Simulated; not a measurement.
# Zn3C: a trial structure relaxed, part 3 of 3

Where does this trial cell of Zn3C go when cell and atoms are let free?

DFT PBE, scalar-relativistic, plane waves, PAW. The steps go on from the part before.

### 7 Final relaxation

The end of the coarse run is made exact in the group found at a tolerance of 0.06 Å and reduced to its primitive cell.

Contents of input.yaml:

```yaml
crystal:
  lattice:
    - [3.1116768076, 0.0, 0.0]
    - [-1.5558384038, 2.6947911637, 0.0]
    - [0.0, 0.0, 6.531907726]
  atoms:
    - { symbol: Zn, position: [0.6666666667, 0.3333333333, 0.5] }
    - { symbol: Zn, position: [0.3333333333, 0.6666666667, 0.1868352816] }
    - { symbol: Zn, position: [0.3333333333, 0.6666666667, 0.8131647184] }
    - { symbol: C, position: [0.6666666667, 0.3333333333, 0.0] }
basis:
  ecutwfc: 420
kpoints:
  mp_grid: { grid: [18, 18, 8] }
hamiltonian:
  xc: pbe
scf:
  occupations: { method: gaussian, width: 0.1 }
output:
  forces: true
  stress: true
  eigenvalues: true
  write_density: true
  write_potential: true
  elf: true
  volumetric_format: npy
relax:
  adjacent_minimum: "off"
  f_tol: 0.01
  max_steps: 80
  cell: { stress_tol: 0.05 }
```

Launch:

```console
$ dft run input.yaml --threads 1 --pin off --max-ram 2560MiB --backend cpu --events-out ev --progress --plain --runs-dir out
```

Standard output:

```text
Warning: RAYON_NUM_THREADS=1 ignored (pool sized by the plan → 1); use --threads N
Engine: dft, aarch64-unknown-linux-gnu
Pseudopotentials: kind: paw
Pseudopotential: Zn, paw, valence charge 12, recommended cutoff 420 eV (normal), Zn.paw
Pseudopotential: C, paw, valence charge 4, recommended cutoff 420 eV (normal), C.paw
Functional definition: PBE
  parameter kappa = 0.804
  parameter beta = 0.06672455060314922
  exchange = pbe_x(kappa = kappa, mu = beta*pi^2/3)
  correlation = pbe_c(beta = beta)
Crystal: 4 atoms, lattice volume = 54.772 Å³
Basis set: ecut = 420 eV, 1053 PW (Γ), exchange–correlation on 48×48×90 points (8 copies of the dense FFT grid, shifted against one another)
Bands: 24, of which v1, the nominal top of the filled ones, is band 20 counted from 1 (19 counted from 0)
Symmetry: 12 space group operations
Space group: P-6m2 (ITA 187), of the structure as read, at distance tolerance 3.8e-5 Å
k-points: 185 of 2592 (time reversal used)
Non-local potential: Zn, projectors of the file, l = 0: 2, l = 1: 2, l = 2: 3, l = 3: 1
Non-local potential: C, projectors of the file, l = 0: 2, l = 1: 2, l = 2: 1
PAW form: soft (Blöchl's): semilocal exchange-correlation on the pseudo side does not see the compensation charge
PAW one-centre angular grid: Zn, 590 points (default); XC on 64 Gauss nodes
PAW one-centre angular grid: C, 110 points (default); XC on 64 Gauss nodes
Initial density: superposition of atomic densities (neutral atoms: chi_scale 0, normalization atom), corrected by the library's trained network
Initial wavefunctions: pseudopotential atomic-orbital guess
Functional: x = pbe(κ = 0.804, μ = 0.2195149727645171), c = pbe(β = 0.06672455060314922)
SCF iter   1: F=—  HF=-10204.612522 eV  |F-HF|=—  |Δ(HF+E_count)|=         —  Δρ=3.76e-3  dr2=1.37e-2  ethr=1.77e-3  ⟨swp⟩=5.7  Hψ=18671  notcnv=0
preconditioner: auto → Kerker (q_TF=auto, 2.589 Å⁻¹)  [metal: Δε(μ)=0.005 eV  Ē_g=10.082 eV  σ=0.100 eV  W_gap=0.03  n_scr=22 (ndim 8)  ℏωp=31.7 eV  f_vac=0.000  D(μ)=1.98/eV (n_scr^D=22)]
SCF iter   2: F=—  HF=-10204.612100 eV  |F-HF|=—  |Δ(HF+E_count)|=   4.22e-4  Δρ=1.64e-3  dr2=1.63e-3  ethr=3.44e-5  ⟨swp⟩=1.6  Hψ=6381  notcnv=0
SCF iter   3: F=—  HF=-10204.611978 eV  |F-HF|=—  |Δ(HF+E_count)|=   1.22e-4  Δρ=8.72e-4  dr2=4.62e-4  ethr=4.09e-6  ⟨swp⟩=2.0  Hψ=8102  notcnv=0
SCF iter   4: F=—  HF=-10204.611966 eV  |F-HF|=—  |Δ(HF+E_count)|=   1.19e-5  Δρ=5.61e-4  dr2=1.09e-4  ethr=1.15e-6  ⟨swp⟩=2.0  Hψ=7916  notcnv=0
SCF iter   5: F=—  HF=-10204.611905 eV  |F-HF|=—  |Δ(HF+E_count)|=   6.13e-5  Δρ=1.42e-4  dr2=1.13e-5  ethr=2.71e-7  ⟨swp⟩=2.0  Hψ=7697  notcnv=0
SCF iter   6: F=—  HF=-10204.611919 eV  |F-HF|=—  |Δ(HF+E_count)|=   1.45e-5  Δρ=2.90e-5  dr2=7.15e-7  ethr=2.82e-8  ⟨swp⟩=1.8  Hψ=6384  notcnv=0
SCF iter   7: F=—  HF=-10204.611920 eV  |F-HF|=—  |Δ(HF+E_count)|=   2.39e-7  Δρ=3.60e-5  dr2=3.97e-7  ethr=2.50e-10  ⟨swp⟩=10.4  Hψ=36656  notcnv=0
SCF iter   8: F=-10204.611919 eV  HF=-10204.611919 eV  |F-HF|=3.11e-8  |Δ(HF+E_count)|=   2.09e-7  Δρ=6.45e-6  dr2=4.18e-8  ethr=2.50e-10  ⟨swp⟩=6.4  Hψ=31778  notcnv=0
SCF 1 converged in 8 iterations: F = -10204.611919 eV  dr2 = 4.18e-8
relax step   1: F+E_penalty+E_count = -10204.61191941 eV  Δ(F+E_penalty+E_count) = +0.000e0 eV  max|allowed force component| = 5.585e-2 eV/Å  Δτ_max = 0.0000 Å  P = +0.028 GPa  Ω = 54.772 Å³  (8 SCF iters, dr2 threshold 1.00e-7 eV, accepted)
Crystal: 4 atoms, lattice volume = 54.851 Å³
Initial density: handed on by an earlier stage of this run
Initial wavefunctions: those handed on with the density
iter 1 solved again at ethr=4.98e-8 eV; its pass at ethr=3.10e-3 eV (dr2=1.99e-5 eV) is discarded
SCF iter   1: F=—  HF=-10204.612180 eV  |F-HF|=—  |Δ(HF+E_count)|=         —  Δρ=2.43e-4  dr2=1.76e-5  ethr=4.98e-8  ⟨swp⟩=3.5  Hψ=25480  notcnv=0
preconditioner: auto → Kerker (q_TF=auto, 2.588 Å⁻¹)  [metal: Δε(μ)=0.018 eV  Ē_g=10.067 eV  σ=0.100 eV  W_gap=0.10  n_scr=22 (ndim 8)  ℏωp=31.7 eV  f_vac=0.000  D(μ)=1.93/eV (n_scr^D=10)]
SCF iter   2: F=—  HF=-10204.612192 eV  |F-HF|=—  |Δ(HF+E_count)|=   1.20e-5  Δρ=8.62e-5  dr2=2.01e-6  ethr=4.41e-8  ⟨swp⟩=2.0  Hψ=7200  notcnv=0
SCF iter   3: F=—  HF=-10204.612191 eV  |F-HF|=—  |Δ(HF+E_count)|=   4.64e-7  Δρ=6.18e-5  dr2=1.49e-6  ethr=5.02e-9  ⟨swp⟩=2.0  Hψ=7872  notcnv=0
SCF iter   4: F=-10204.612191 eV  HF=-10204.612191 eV  |F-HF|=1.71e-8  |Δ(HF+E_count)|=   1.98e-7  Δρ=1.75e-5  dr2=1.54e-7  ethr=4.87e-10  ⟨swp⟩=6.6  Hψ=32114  notcnv=0
SCF 2 converged in 4 iterations: F = -10204.612191 eV  dr2 = 1.54e-7
relax step   2: F+E_penalty+E_count = -10204.61219122 eV  Δ(F+E_penalty+E_count) = -2.718e-4 eV  max|allowed force component| = 3.019e-2 eV/Å  Δτ_max = 0.0033 Å  P = -0.038 GPa  Ω = 54.851 Å³  energy of the carried Pulay correction = -9.998e-5 eV  (4 SCF iters, dr2 threshold 1.95e-7 eV, accepted)
Crystal: 4 atoms, lattice volume = 54.833 Å³
Basis set: ecut = 420 eV, 1041 PW (Γ), exchange–correlation on 48×48×90 points (8 copies of the dense FFT grid, shifted against one another)
iter 1 solved again at ethr=3.49e-7 eV; its pass at ethr=3.10e-3 eV (dr2=1.40e-4 eV) is discarded
SCF iter   1: F=—  HF=-10204.612574 eV  |F-HF|=—  |Δ(HF+E_count)|=         —  Δρ=5.41e-4  dr2=1.44e-4  ethr=3.49e-7  ⟨swp⟩=2.9  Hψ=24355  notcnv=0
preconditioner: auto → Kerker (q_TF=auto, 2.589 Å⁻¹)  [metal: Δε(μ)=0.013 eV  Ē_g=10.076 eV  σ=0.100 eV  W_gap=0.07  n_scr=22 (ndim 8)  ℏωp=31.7 eV  f_vac=0.000  D(μ)=1.94/eV (n_scr^D=22)]
SCF iter   2: F=—  HF=-10204.612548 eV  |F-HF|=—  |Δ(HF+E_count)|=   2.53e-5  Δρ=2.36e-4  dr2=3.78e-5  ethr=3.49e-7  ⟨swp⟩=1.9  Hψ=7466  notcnv=0
SCF iter   3: F=—  HF=-10204.612561 eV  |F-HF|=—  |Δ(HF+E_count)|=   1.31e-5  Δρ=1.26e-4  dr2=1.97e-5  ethr=9.44e-8  ⟨swp⟩=1.1  Hψ=4688  notcnv=0
SCF iter   4: F=—  HF=-10204.612563 eV  |F-HF|=—  |Δ(HF+E_count)|=   1.88e-6  Δρ=1.51e-4  dr2=6.74e-6  ethr=4.92e-8  ⟨swp⟩=2.0  Hψ=7907  notcnv=0
SCF iter   5: F=—  HF=-10204.612559 eV  |F-HF|=—  |Δ(HF+E_count)|=   4.30e-6  Δρ=3.68e-5  dr2=6.74e-7  ethr=1.68e-8  ⟨swp⟩=2.0  Hψ=7453  notcnv=0
SCF iter   6: F=-10204.612559 eV  HF=-10204.612559 eV  |F-HF|=1.74e-8  |Δ(HF+E_count)|=   1.63e-7  Δρ=5.65e-6  dr2=3.26e-8  ethr=1.42e-10  ⟨swp⟩=6.7  Hψ=32147  notcnv=0
SCF 3 converged in 6 iterations: F = -10204.612559 eV  dr2 = 3.26e-8
relax step   3: F+E_penalty+E_count = -10204.61255879 eV  Δ(F+E_penalty+E_count) = -3.676e-4 eV  max|allowed force component| = 2.165e-2 eV/Å  Δτ_max = 0.0060 Å  P = +0.083 GPa  Ω = 54.833 Å³  energy of the carried Pulay correction = -7.661e-5 eV  (6 SCF iters, dr2 threshold 5.70e-8 eV, accepted)
Crystal: 4 atoms, lattice volume = 54.893 Å³
Basis set: ecut = 420 eV, 1055 PW (Γ), exchange–correlation on 48×48×90 points (8 copies of the dense FFT grid, shifted against one another)
iter 1 solved again at ethr=4.64e-7 eV; its pass at ethr=3.10e-3 eV (dr2=1.86e-4 eV) is discarded
SCF iter   1: F=—  HF=-10204.612559 eV  |F-HF|=—  |Δ(HF+E_count)|=         —  Δρ=3.22e-4  dr2=1.81e-4  ethr=4.64e-7  ⟨swp⟩=2.0  Hψ=22304  notcnv=0
preconditioner: auto → Kerker (q_TF=auto, 2.588 Å⁻¹)  [metal: Δε(μ)=0.027 eV  Ē_g=10.072 eV  σ=0.100 eV  W_gap=0.15  n_scr=22 (ndim 8)  ℏωp=31.7 eV  f_vac=0.000  D(μ)=1.93/eV (n_scr^D=10)]
SCF iter   2: F=—  HF=-10204.612542 eV  |F-HF|=—  |Δ(HF+E_count)|=   1.69e-5  Δρ=9.90e-5  dr2=1.40e-5  ethr=4.53e-7  ⟨swp⟩=1.5  Hψ=4719  notcnv=0
SCF iter   3: F=—  HF=-10204.612556 eV  |F-HF|=—  |Δ(HF+E_count)|=   1.44e-5  Δρ=8.69e-5  dr2=7.81e-6  ethr=3.51e-8  ⟨swp⟩=2.0  Hψ=7277  notcnv=0
SCF iter   4: F=—  HF=-10204.612555 eV  |F-HF|=—  |Δ(HF+E_count)|=   1.25e-6  Δρ=3.07e-5  dr2=1.38e-6  ethr=1.95e-8  ⟨swp⟩=2.8  Hψ=8063  notcnv=0
SCF iter   5: F=—  HF=-10204.612555 eV  |F-HF|=—  |Δ(HF+E_count)|=   2.74e-7  Δρ=1.48e-5  dr2=1.48e-7  ethr=3.44e-9  ⟨swp⟩=2.1  Hψ=7932  notcnv=0
SCF iter   6: F=-10204.612554 eV  HF=-10204.612554 eV  |F-HF|=4.03e-8  |Δ(HF+E_count)|=   1.12e-8  Δρ=9.11e-6  dr2=2.52e-8  ethr=3.00e-10  ⟨swp⟩=8.2  Hψ=30241  notcnv=0
SCF 4 converged in 6 iterations: F = -10204.612554 eV  dr2 = 2.52e-8
relax step   4: F+E_penalty+E_count = -10204.61255446 eV  Δ(F+E_penalty+E_count) = +4.338e-6 eV  max|allowed force component| = 1.348e-2 eV/Å  Δτ_max = 0.0007 Å  P = -0.033 GPa  Ω = 54.893 Å³  energy of the carried Pulay correction = -1.524e-4 eV  (6 SCF iters, dr2 threshold 1.20e-7 eV, accepted)
Crystal: 4 atoms, lattice volume = 54.825 Å³
Basis set: ecut = 420 eV, 1043 PW (Γ), exchange–correlation on 48×48×90 points (8 copies of the dense FFT grid, shifted against one another)
iter 1 solved again at ethr=2.17e-7 eV; its pass at ethr=3.10e-3 eV (dr2=8.69e-5 eV) is discarded
SCF iter   1: F=—  HF=-10204.612669 eV  |F-HF|=—  |Δ(HF+E_count)|=         —  Δρ=1.98e-4  dr2=8.32e-5  ethr=2.17e-7  ⟨swp⟩=2.0  Hψ=22427  notcnv=0
preconditioner: auto → Kerker (q_TF=auto, 2.589 Å⁻¹)  [metal: Δε(μ)=0.029 eV  Ē_g=10.074 eV  σ=0.100 eV  W_gap=0.16  n_scr=22 (ndim 8)  ℏωp=31.7 eV  f_vac=0.000  D(μ)=1.93/eV (n_scr^D=10)]
SCF iter   2: F=—  HF=-10204.612677 eV  |F-HF|=—  |Δ(HF+E_count)|=   7.92e-6  Δρ=9.43e-5  dr2=1.77e-5  ethr=2.08e-7  ⟨swp⟩=1.0  Hψ=4440  notcnv=0
SCF iter   3: F=—  HF=-10204.612674 eV  |F-HF|=—  |Δ(HF+E_count)|=   2.18e-6  Δρ=7.05e-5  dr2=6.85e-6  ethr=4.43e-8  ⟨swp⟩=2.0  Hψ=7155  notcnv=0
SCF iter   4: F=—  HF=-10204.612676 eV  |F-HF|=—  |Δ(HF+E_count)|=   1.57e-6  Δρ=2.84e-5  dr2=1.01e-6  ethr=1.71e-8  ⟨swp⟩=2.0  Hψ=7741  notcnv=0
SCF iter   5: F=—  HF=-10204.612676 eV  |F-HF|=—  |Δ(HF+E_count)|=   1.42e-7  Δρ=1.63e-5  dr2=1.19e-7  ethr=2.52e-9  ⟨swp⟩=2.7  Hψ=8156  notcnv=0
SCF iter   6: F=-10204.612676 eV  HF=-10204.612676 eV  |F-HF|=9.23e-9  |Δ(HF+E_count)|=   1.10e-8  Δρ=5.18e-6  dr2=9.04e-9  ethr=2.84e-11  ⟨swp⟩=6.0  Hψ=31251  notcnv=0
SCF 5 converged in 6 iterations: F = -10204.612676 eV  dr2 = 9.04e-9
relax step   5: F+E_penalty+E_count = -10204.61267583 eV  Δ(F+E_penalty+E_count) = -1.214e-4 eV  max|allowed force component| = 2.356e-3 eV/Å  Δτ_max = 0.0007 Å  P = +0.028 GPa  Ω = 54.825 Å³  energy of the carried Pulay correction = -6.698e-5 eV  (6 SCF iters, dr2 threshold 1.14e-8 eV, accepted)
Initial wavefunctions: pseudopotential atomic-orbital guess (no wavefunctions were taken with the density)
iter 1 solved again at ethr=4.69e-8 eV; its pass at ethr=3.10e-3 eV (dr2=1.87e-5 eV) is discarded
SCF iter   1: F=—  HF=-10204.612675 eV  |F-HF|=—  |Δ(HF+E_count)|=         —  Δρ=2.28e-4  dr2=6.32e-7  ethr=4.69e-8  ⟨swp⟩=3.0  Hψ=31880  notcnv=0
preconditioner: auto → Kerker (q_TF=auto, 2.589 Å⁻¹)  [metal: Δε(μ)=0.024 eV  Ē_g=10.075 eV  σ=0.100 eV  W_gap=0.13  n_scr=22 (ndim 8)  ℏωp=31.7 eV  f_vac=0.000  D(μ)=1.93/eV (n_scr^D=10)]
SCF iter   2: F=—  HF=-10204.612780 eV  |F-HF|=—  |Δ(HF+E_count)|=   1.06e-4  Δρ=1.16e-4  dr2=1.77e-7  ethr=1.58e-9  ⟨swp⟩=1.1  Hψ=4472  notcnv=0
SCF iter   3: F=—  HF=-10204.612813 eV  |F-HF|=—  |Δ(HF+E_count)|=   3.24e-5  Δρ=1.18e-5  dr2=3.08e-8  ethr=4.43e-10  ⟨swp⟩=2.0  Hψ=7665  notcnv=0
SCF iter   4: F=—  HF=-10204.612813 eV  |F-HF|=—  |Δ(HF+E_count)|=   9.66e-8  Δρ=1.17e-6  dr2=8.06e-10  ethr=7.71e-11  ⟨swp⟩=2.0  Hψ=7904  notcnv=0
SCF iter   5: F=—  HF=-10204.612813 eV  |F-HF|=—  |Δ(HF+E_count)|=  4.62e-10  Δρ=5.86e-7  dr2=5.90e-10  ethr=2.01e-12  ⟨swp⟩=2.0  Hψ=8113  notcnv=0
SCF iter   6: F=—  HF=-10204.612813 eV  |F-HF|=—  |Δ(HF+E_count)|=  2.18e-11  Δρ=2.77e-7  dr2=9.51e-11  ethr=1.48e-12  ⟨swp⟩=1.3  Hψ=4509  notcnv=0
SCF iter   7: F=-10204.612813 eV  HF=-10204.612813 eV  |F-HF|=1.09e-11  |Δ(HF+E_count)|=  3.64e-12  Δρ=1.21e-7  dr2=8.20e-12  ethr=1.00e-12  ⟨swp⟩=5.6  Hψ=20575  notcnv=0
SCF 6 converged in 7 iterations: F = -10204.612813 eV  dr2 = 8.20e-12
relax step   6: F+E_penalty+E_count = -10204.61281284 eV  Δ(F+E_penalty+E_count) = -1.370e-4 eV  max|allowed force component| = 2.206e-3 eV/Å  Δτ_max = 0.0000 Å  P = +0.033 GPa  Ω = 54.825 Å³  stress off target by 5.00e-2 GPa  SCF on the basis re-selected at this cell (its energy is not comparable with the rows above)  (7 SCF iters)
basis re-selected at this cell: Δ(F+E_penalty+E_count) = -1.370e-4 eV, ΔP = +0.005 GPa vs the last step (what re-selecting the basis moved, of the pressure what is left beyond the Pulay correction that the steps carried, after the strain that the cell walked since its last selection, with what the two solves' SCF thresholds leave and, on support functions, any second-order correction that the steps lacked; it is no measure of the basis error at this ecutwfc). This SCF's stress stands 5.00e-2 GPa from its target on what of the cell is left free (relax.cell.stress_tol is 5.00e-2 GPa) and its largest allowed force component is 2.21e-3 eV/Å (relax.f_tol is 1.00e-2 eV/Å): within both
SCF converged after 7 iterations
Free energy (F): -10204.612813 eV
Harris-Foulkes:  -10204.612813 eV  (|F-HF|=1.09e-11)
Internal energy: -10204.603139 eV  (E = F + TS)
E sigma→0 (E₀):  -10204.607976 eV
Entropy (-TS):   -0.009674 eV (-2.418 meV/atom)
Fermi energy:    10.096706 eV
--- Per-component energies (eV) ---
  E_band       = 135.662961
  E_kinetic    = 475.654265
  E_local      = -4872.164835  (includes V_loc(G=0)·N_el)
  E_nonlocal   = 1861.953062
  E_hartree    = 2034.274670
  E_xc         = -459.014472
  E_vxc        = -214.599020  (∫ρ·V_xc dr)
  E_paw        = -5574.613930  (= ΣΔE_a)
  E_vpaw       = -1183.728820  (= ΣTr[D̂ρ^β])
  E_aug_tail   = -0.000971  (compensation charges beyond the density's cutoff)
  E_ewald      = -3670.690929
  E_smearing   = -0.009674  (= −TS)
  E_closure    = 0.000000  (closes the sum)
  Σ components = -10204.612813   (vs F -10204.612813, Δ=0.00e0)
--- Forces (eV/Å), atoms counted from 1 ---
  atom   1  Zn     0.00000000     0.00000000     0.00000000
  atom   2  Zn    -0.00000000     0.00000000     0.00220554
  atom   3  Zn    -0.00000000     0.00000000    -0.00220554
  atom   4  C      0.00000000     0.00000000     0.00000000
  max |Σ_I F_I| component: 1.44e-16 eV/Å
--- Stress (GPa, compression-positive) ---
        0.023816       0.000000       0.000000
        0.000000       0.023816       0.000000
        0.000000       0.000000       0.049975
  P = ⅓ Tr σ = 0.0325 GPa (0.325 kbar)
--- Band table (eV; the first three rows and the last of 185) ---
  k-point 0: bands = ["-2.9142", "1.9126", "1.9854", "2.4361", "2.4361", "2.5533", "2.6112", "2.6112", "2.7036", "2.7036", "2.7641", "2.9153", "2.9153", "2.9807", "2.9807", "3.2943", "3.2943", "4.0850", "10.7146", "11.4856", "11.4856", "13.6335", "18.1232", "20.5854"]
  k-point 1: bands = ["-2.9035", "1.6929", "2.0407", "2.4454", "2.4454", "2.5370", "2.5950", "2.5950", "2.7101", "2.7101", "2.8153", "2.8896", "2.8896", "3.0126", "3.0126", "3.2883", "3.2883", "4.3435", "10.2279", "11.4859", "11.4859", "14.0813", "17.9990", "20.6199"]
  k-point 2: bands = ["-2.8772", "1.3677", "2.0849", "2.4722", "2.4722", "2.4801", "2.5681", "2.5681", "2.6948", "2.6948", "2.8772", "2.8772", "2.8891", "3.0557", "3.0557", "3.2727", "3.2727", "4.9947", "9.2336", "11.4878", "11.4878", "14.9523", "17.6733", "20.7228"]
  k-point 184: bands = ["-0.4997", "1.9678", "2.0894", "2.3079", "2.5532", "2.6223", "2.6337", "2.7310", "2.7533", "2.7735", "2.9686", "3.0043", "3.0861", "3.1804", "3.3690", "4.3207", "5.1429", "7.0530", "7.4728", "8.5343", "9.8850", "11.1589", "13.2811", "13.5304"]
--- Relaxed structure (5 steps of the walk, 5 accepted, 1 SCFs on fresh bases) ---
  F+E_penalty+E_count = -10204.61281284 eV   max|allowed force component| = 2.206e-3 eV/Å   (the final SCF, on the basis selected at the relaxed cell)
  cell:  # Å, volume = 54.8251 Å³
    - [3.0993984967394104, 6.732925421936444e-33, 0.0]
    - [-1.5496992483697052, 2.68415783462763, 0.0]
    - [0.0, 0.0, 6.590124606624246]
  atoms:
    - { symbol: Zn, position: [0.6666666666666666, 0.3333333333333333, 0.5] }
    - { symbol: Zn, position: [0.3333333333333333, 0.6666666666666666, 0.18542042900802055] }
    - { symbol: Zn, position: [0.3333333333333333, 0.6666666666666666, 0.8145795709919795] }
    - { symbol: C, position: [0.6666666666666666, 0.3333333333333333, -1.6598553102179943e-20] }
```

Run time: 3.1 min. Hardware: 1 thread of Arm Neoverse V1, shared host; peak memory 0.47 GiB.

Step by step:

```
step  energy from step 1 (eV/cell)  largest force component (eV/Å)  pressure (GPa)  volume (Å³)
   1                        0.0000                          0.0558            0.03        54.77
   2                       -0.0003                          0.0302           -0.04        54.85
   3                       -0.0006                          0.0217            0.08        54.83
   4                       -0.0006                          0.0135           -0.03        54.89
   5                       -0.0008                          0.0024            0.03        54.83
   6                       -0.0009                          0.0022            0.03        54.83
```

Step 1 is the start. Step 6 repeats the geometry before it on a plane-wave basis chosen anew for that cell, so its energy need not be comparable with the rows above.

|  | before | after | change |
| --- | --- | --- | --- |
| a (Å) | 3.112 | 3.099 | -0.4 % |
| b (Å) | 3.112 | 3.099 | -0.4 % |
| c (Å) | 6.532 | 6.590 | +0.9 % |
| volume (Å³/atom) | 13.69 | 13.71 | +0.1 % |
| shortest distance (Å) | 2.172 | 2.167 | -0.2 % |
| space group (0.01 Å) | P-6m2 | P-6m2 | same |

The run keeps the 12 symmetry operations of the start, so it could not have lowered the symmetry.

Density in a lattice plane of the grid's cell (edges 3.10 and 6.59 Å, at 0.333 of the third edge), which holds Zn and C.

Values in e/Å³, 12 rows by 6 columns:
```
 0.31  0.24  0.32  0.74  1.10  0.74
 0.29  0.44  0.31  0.26  0.29  0.26
 0.22  0.32  0.23  0.15  0.15  0.15
 0.16  0.15  0.16  0.20  0.21  0.20
 0.20  0.13  0.21  0.90  3.04  0.93
 0.28  0.13  0.30  3.51 34.44  4.08
 0.20  0.13  0.21  0.90  3.04  0.93
 0.16  0.15  0.16  0.20  0.21  0.20
 0.22  0.32  0.23  0.15  0.15  0.15
 0.29  0.44  0.31  0.26  0.29  0.26
 0.31  0.24  0.32  0.74  1.10  0.74
 0.35  0.18  0.37  1.30  1.63  1.29
```
Columns run along the first of these edges and rows up along the second, over one cell in 6 and 12 even steps from the bottom left corner. Atoms in the plane (fractional): Zn at (0.67, 0.50), C at (0.67, 1.00).

ELF in the same plane.

Values, 12 rows by 6 columns:
```
0.35 0.17 0.36 0.77 0.69 0.76
0.18 0.18 0.19 0.38 0.49 0.38
0.18 0.19 0.19 0.22 0.22 0.22
0.28 0.26 0.28 0.24 0.20 0.24
0.23 0.29 0.23 0.17 0.06 0.16
0.20 0.26 0.20 0.05 0.00 0.05
0.23 0.29 0.23 0.17 0.06 0.16
0.28 0.26 0.28 0.24 0.20 0.24
0.18 0.19 0.19 0.22 0.22 0.22
0.18 0.18 0.19 0.38 0.49 0.38
0.35 0.17 0.36 0.77 0.69 0.76
0.57 0.21 0.57 0.74 0.07 0.71
```
Columns run along the first of these edges and rows up along the second, over one cell in 6 and 12 even steps from the bottom left corner. Atoms in the plane (fractional): Zn at (0.67, 0.50), C at (0.67, 1.00).

Both are smooth fields of the valence electrons: close to the nuclei they are not physical.

The highest ELF values outside the cores: 0.82 beside C, off the lines to its neighbours, 0.7 Å from C; 0.81 in the shell around C, 0.7 Å from C.

### 8 Results

This closing draws on all 3 parts. Changes of volume or cell count from the first structure of part 1.

| quantity | value |
| --- | --- |
| symmetry at the end (tolerance 0.05 Å) | space group P-6m2 (No. 187) |
| conventional cell | a = 3.099 Å, b = 3.099 Å, c = 6.590 Å, α = 90.00°, β = 90.00°, γ = 120.00° |
| volume | 13.71 Å³/atom |
| energy over the elements | +0.86 eV/atom |
| gap on the mesh | none (metal) |

The space group P-6m2 (No. 187) is kept, and the volume per atom grows by 13.1 % from the first guess. The formation energy is positive, so the separate elements lie lower. No finished test with a distortion of lower symmetry is shown, so the end may be a saddle point. Other magnetic orders were not searched.
